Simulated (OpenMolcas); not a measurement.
# Fe⁴⁺ among point charges: CASSCF and CASPT2 levels and susceptibility, part 2 of 2

How does a field of 6 point charges split the states of Fe⁴⁺, and what χT follows?

OpenMolcas 26.06; ANO-RCC-VDZP, DKH2, active space 4 electrons in 5 orbitals (3d), orbitals: per spin and parity. Surroundings: 6 point charges of -1 e arranged as an octahedron (Oh), 1.89 Å from the ion. Earlier steps stand in the parts before.

## 7. CASPT2: IPEA 0.25, imaginary shift 0.1 (closed shells correlated: 3s 3p)

Input file a.inp:

```
>>> COPY JOB001 $Project.JobIph
&CASPT2
Multistate=5 1 2 3 4 5
NoMult
Frozen=2 3
IPEA=0.25
Imaginary=0.1
MaxIter=60
WThr=0.0 0.3 0.05
PrWF=0.5
NoMix
>>> COPY JOB002 $Project.JobIph
&CASPT2
Multistate=45 1 2 3 4 5 6 7 8 9 10 11 12 13 14 15 16 17 18 19 20 21 22
23 24 25 26 27 28 29 30 31 32 33 34 35 36 37 38 39 40 41 42 43 44 45
NoMult
Frozen=2 3
IPEA=0.25
Imaginary=0.1
MaxIter=60
WThr=0.0 0.3 0.05
PrWF=0.5
NoMix
>>> COPY JOB003 $Project.JobIph
&CASPT2
Multistate=50 1 2 3 4 5 6 7 8 9 10 11 12 13 14 15 16 17 18 19 20 21 22
23 24 25 26 27 28 29 30 31 32 33 34 35 36 37 38 39 40 41 42 43 44 45 46
47 48 49 50
NoMult
Frozen=2 3
IPEA=0.25
Imaginary=0.1
MaxIter=60
WThr=0.0 0.3 0.05
PrWF=0.5
NoMix
```

Standard output:

```text
Orbital specifications:
      -----------------------

      Symmetry species                           1   2
                                                ag  au
      Frozen orbitals                            2   3
      Inactive orbitals                          1   3
      Active orbitals                            5   0
      Secondary orbitals                         7  13
      Deleted orbitals                           0   0
      Number of basis functions                 15  19
Type of calculation                        SS-CASPT2
      Fock operator                              state-specific
      IPEA shift                                 0.25
      Real shift                                 0.00
      Imaginary shift                            0.10
      The input orbitals will be transformed to quasi-canonical
Reference energy:       -1274.2223514758
      E2 (Non-variational):      -0.2296112492
      Shift correction:          -0.0000474875
      E2 (Variational):          -0.2296587367
      Total energy:           -1274.4520102125
      Residual norm:              0.0000002320
      Reference weight:           0.96935
      Contributions to the CASPT2 correlation energy
      Active & Virtual Only:         -0.0247611014
      One Inactive Excited:          -0.1140471719
      Two Inactive Excited:          -0.0908029758
Reference energy:       -1274.2223514758
      E2 (Non-variational):      -0.2296072069
      Shift correction:          -0.0000474817
      E2 (Variational):          -0.2296546887
      Total energy:           -1274.4520061645
      Residual norm:              0.0000002320
      Reference weight:           0.96935
      Contributions to the CASPT2 correlation energy
      Active & Virtual Only:         -0.0247611170
      One Inactive Excited:          -0.1140430038
      Two Inactive Excited:          -0.0908030861
::    CASPT2 Root  1     Total energy:  -1274.45201021
::    CASPT2 Root  2     Total energy:  -1274.45200616
::    CASPT2 Root  3     Total energy:  -1274.44528101
::    CASPT2 Root  4     Total energy:  -1274.44528101
::    CASPT2 Root  5     Total energy:  -1274.44527783
Orbital specifications:
      -----------------------

      Symmetry species                           1   2
                                                ag  au
      Frozen orbitals                            2   3
      Inactive orbitals                          1   3
      Active orbitals                            5   0
      Secondary orbitals                         7  13
      Deleted orbitals                           0   0
      Number of basis functions                 15  19
Type of calculation                        SS-CASPT2
      Fock operator                              state-specific
      IPEA shift                                 0.25
      Real shift                                 0.00
      Imaginary shift                            0.10
      The input orbitals will be transformed to quasi-canonical
Reference energy:       -1274.1020720632
      E2 (Non-variational):      -0.2307129974
      Shift correction:          -0.0000502345
      E2 (Variational):          -0.2307632319
      Total energy:           -1274.3328352950
      Residual norm:              0.0000001049
      Reference weight:           0.96896
      Contributions to the CASPT2 correlation energy
      Active & Virtual Only:         -0.0235305339
      One Inactive Excited:          -0.1215276885
      Two Inactive Excited:          -0.0856547750
Reference energy:       -1274.1020720632
      E2 (Non-variational):      -0.2307132209
      Shift correction:          -0.0000502343
      E2 (Variational):          -0.2307634552
      Total energy:           -1274.3328355184
      Residual norm:              0.0000001049
      Reference weight:           0.96896
      Contributions to the CASPT2 correlation energy
      Active & Virtual Only:         -0.0235302376
      One Inactive Excited:          -0.1215281670
      Two Inactive Excited:          -0.0856548162
::    CASPT2 Root  1     Total energy:  -1274.33283530
::    CASPT2 Root  2     Total energy:  -1274.33283552
::    CASPT2 Root  3     Total energy:  -1274.33281826
::    CASPT2 Root  4     Total energy:  -1274.33149197
::    CASPT2 Root  5     Total energy:  -1274.33176047
::    CASPT2 Root  6     Total energy:  -1274.32823835
::    CASPT2 Root  7     Total energy:  -1274.32823876
::    CASPT2 Root  8     Total energy:  -1274.32819696
::    CASPT2 Root  9     Total energy:  -1274.32833141
::    CASPT2 Root 10     Total energy:  -1274.32832607
::    CASPT2 Root 11     Total energy:  -1274.32833126
::    CASPT2 Root 12     Total energy:  -1274.32815659
::    CASPT2 Root 13     Total energy:  -1274.32815505
::    CASPT2 Root 14     Total energy:  -1274.32814912
::    CASPT2 Root 15     Total energy:  -1274.32439286
::    CASPT2 Root 16     Total energy:  -1274.32107663
::    CASPT2 Root 17     Total energy:  -1274.32134598
::    CASPT2 Root 18     Total energy:  -1274.32135036
::    CASPT2 Root 19     Total energy:  -1274.31290938
::    CASPT2 Root 20     Total energy:  -1274.31290901
::    CASPT2 Root 21     Total energy:  -1274.31283507
::    CASPT2 Root 22     Total energy:  -1274.31030219
::    CASPT2 Root 23     Total energy:  -1274.30719911
::    CASPT2 Root 24     Total energy:  -1274.30695241
::    CASPT2 Root 25     Total energy:  -1274.30698135
::    CASPT2 Root 26     Total energy:  -1274.30623613
::    CASPT2 Root 27     Total energy:  -1274.30624212
::    CASPT2 Root 28     Total energy:  -1274.30072342
::    CASPT2 Root 29     Total energy:  -1274.30086721
::    CASPT2 Root 30     Total energy:  -1274.30086764
Orbital specifications:
      -----------------------

      Symmetry species                           1   2
                                                ag  au
      Frozen orbitals                            2   3
      Inactive orbitals                          1   3
      Active orbitals                            5   0
      Secondary orbitals                         7  13
      Deleted orbitals                           0   0
      Number of basis functions                 15  19
Type of calculation                        SS-CASPT2
      Fock operator                              state-specific
      IPEA shift                                 0.25
      Real shift                                 0.00
      Imaginary shift                            0.10
      The input orbitals will be transformed to quasi-canonical
Reference energy:       -1274.0422222657
      E2 (Non-variational):      -0.2317101187
      Shift correction:          -0.0000501695
      E2 (Variational):          -0.2317602882
      Total energy:           -1274.2739825539
      Residual norm:              0.0000000697
      Reference weight:           0.96884
      Contributions to the CASPT2 correlation energy
      Active & Virtual Only:         -0.0220971581
      One Inactive Excited:          -0.1274383594
      Two Inactive Excited:          -0.0821746011
Reference energy:       -1274.0422222657
      E2 (Non-variational):      -0.2319424832
      Shift correction:          -0.0000503846
      E2 (Variational):          -0.2319928678
      Total energy:           -1274.2742151335
      Residual norm:              0.0000000673
      Reference weight:           0.96876
      Contributions to the CASPT2 correlation energy
      Active & Virtual Only:         -0.0221335977
      One Inactive Excited:          -0.1275638034
      Two Inactive Excited:          -0.0822450822
::    CASPT2 Root  1     Total energy:  -1274.27398255
::    CASPT2 Root  2     Total energy:  -1274.27421513
::    CASPT2 Root  3     Total energy:  -1274.27398638
::    CASPT2 Root  4     Total energy:  -1274.27369038
::    CASPT2 Root  5     Total energy:  -1274.27375400
::    CASPT2 Root  6     Total energy:  -1274.27252334
::    CASPT2 Root  7     Total energy:  -1274.27269371
::    CASPT2 Root  8     Total energy:  -1274.27276461
::    CASPT2 Root  9     Total energy:  -1274.27268905
::    CASPT2 Root 10     Total energy:  -1274.27217777
::    CASPT2 Root 11     Total energy:  -1274.27106360
::    CASPT2 Root 12     Total energy:  -1274.27094296
::    CASPT2 Root 13     Total energy:  -1274.27128133
::    CASPT2 Root 14     Total energy:  -1274.27461805
::    CASPT2 Root 15     Total energy:  -1274.27464363
::    CASPT2 Root 16     Total energy:  -1274.27471950
::    CASPT2 Root 17     Total energy:  -1274.27086936
::    CASPT2 Root 18     Total energy:  -1274.27094667
::    CASPT2 Root 19     Total energy:  -1274.26333179
::    CASPT2 Root 20     Total energy:  -1274.26353633
::    CASPT2 Root 21     Total energy:  -1274.26344934
::    CASPT2 Root 22     Total energy:  -1274.25961062
::    CASPT2 Root 23     Total energy:  -1274.25869825
::    CASPT2 Root 24     Total energy:  -1274.23135256
::    CASPT2 Root 25     Total energy:  -1274.23088445
::    CASPT2 Root 26     Total energy:  -1274.22216313
::    CASPT2 Root 27     Total energy:  -1274.22219085
::    CASPT2 Root 28     Total energy:  -1274.22251521
::    CASPT2 Root 29     Total energy:  -1274.19668060
::    CASPT2 Root 30     Total energy:  -1274.19645685
```

Time for this run: 3.2 s (1 thread, shared host).

SS-CASPT2: lowest energy less the reference's lowest, -0.2297 hartree; reference weights 0.957 to 0.969.

Spin-free states, with their symmetry labels:

```
state  degeneracy  E (cm-1)  free-ion L (%)
   5E           2         0         D (100)
  5T2           3      1477         D (100)
  3T1           3     26157          H (94)
   3E           2     26421         H (100)
  3T1           3     27144          H (90)
  3T2           3     27167          H (96)
  3T1           3     27183          P (67)
  3A2           1     28008         F (100)
  3T2           3     28696          F (94)
  3T1           3     30534          F (75)
  3A1           1     31101         G (100)
  3T1           3     31816          G (95)
   3E           2     31993          G (99)
  3T2           3     33182          G (97)
   3E           2     38586         D (100)
  1T2           3     38923          G (69)
   1E           2     39047          I (96)
  1T2           3     39110          I (92)
  1T2           3     39350          I (76)
  1A2           1     39392         I (100)
  3T2           3     39430         D (100)
  1A1           1     39468          I (78)
  1T1           3     39706          I (82)
   1E           2     39747          G (96)
```

With spin-orbit coupling:

| E (cm-1) | Degeneracy | Label | 2S+1 |
| --- | --- | --- | --- |
| 0 | 1 | A1 | 5 |
| 94 | 3 | T1 | 5 |
| 200 | 2 | E | 5 |
| 260 | 3 | T2 | 5 |
| 340 | 1 | A2 | 5 |
| 1570 | 3 | T2 | 5 |
| 1670 | 3 | T1 | 5 |
| 1830 | 1 | A1 | 5 |
| 2030 | 3 | T1 | 5 |
| 2070 | 2 | E | 5 |
| 2250 | 3 | T2 | 5 |
| 25980 | 1 | A1 | 3 |
| 26180 | 3 | T2 | 3 |
| 26300 | 2 | E | 3 |
| 26500 | 3 | T1 | 3 |
| 26650 | 3 | T1 | 3 |
| 26750 | 1 | A1 | 3 |
| 26770 | 3 | T2 | 3 |
| 26920 | 3 | T1 | 3 |
| 27170 | 1 | A1 | 3 |
| 27170 | 2 | E | 3 |
| 27190 | 3 | T1 | 3 |
| 27460 | 3 | T1 | 3 |
| 27520 | 3 | T2 | 3 |

Powder χT (cm³ K/mol): 0.04 at 2 K, 0.10 at 5 K, 0.20 at 10 K, 0.41 at 20 K, 0.94 at 50 K, 1.44 at 100 K, 1.70 at 150 K, 1.86 at 200 K, 1.97 at 250 K, 2.05 at 300 K.

## 8. The methods side by side

A. CASSCF
B. SS-CASPT2, IPEA 0.25, imaginary shift 0.1 (closed shells correlated: 3s 3p)

```
method  ground state  first state of that spin (cm-1)  first gap with spin-orbit (cm-1)  χT at 300 K
     A            5E                         5T2 1407                              96.0         2.02
     B            5E                         5T2 1477                              94.4         2.05
```

## 9. Summary of results

This closing draws on all 2 parts.

```
                                            quantity                                                                        value
                                              method  SS-CASPT2, IPEA 0.25, imaginary shift 0.1 (closed shells correlated: 3s 3p)
                              spin-free ground state                                               5E, 2-fold in its orbital part
first state of the same spin within the active space                                                             5T2 at 1480 cm⁻¹
                                        lowest level                                                                    1-fold A1
                                          next level                                                                    94.4 cm⁻¹
                                         χT at 300 K                                                               2.05 cm³ K/mol
                           effective moment at 300 K                                                                      4.05 μB
```

Cost by method:

```
                                              method  time of its own steps  time with the reference
                                           A. CASSCF                   16 s                     16 s
B. SS-CASPT2, IPEA 0.25, imaginary shift 0.1, +3s 3p                  3.2 s                     20 s
```

Times are of one thread on a shared host.

The spin-free ground state (5E) comes to 100 % from free-ion D terms and keeps the highest spin of the shell. χT at 300 K is 2.05, against 3.01 cm³ K/mol for the spin alone, so spin-orbit coupling lowers it. An active space of the d shell alone favours high spin; real ions in strong fields can be low spin. CASPT2 does not keep the components of a term degenerate, and the means are used. An orbital doublet at a regular site is open to a Jahn-Teller distortion, which this geometry leaves out. The field of point charges can differ much from that of real complexes. With metal d orbitals alone active, the gaps between spin states are rough; where two lie within a few thousand cm-1, their order is open. This is an electrostatic model: the charges have no orbitals.

Of two timed runs behind this, the shorter took 3.2 s of wall time and the longer 16 s, on one thread (processor not recorded). Launch command: `OMP_NUM_THREADS=1 MOLCAS_MEM=1689 MOLCAS_PROJECT=a pymolcas a.inp > a.log`.
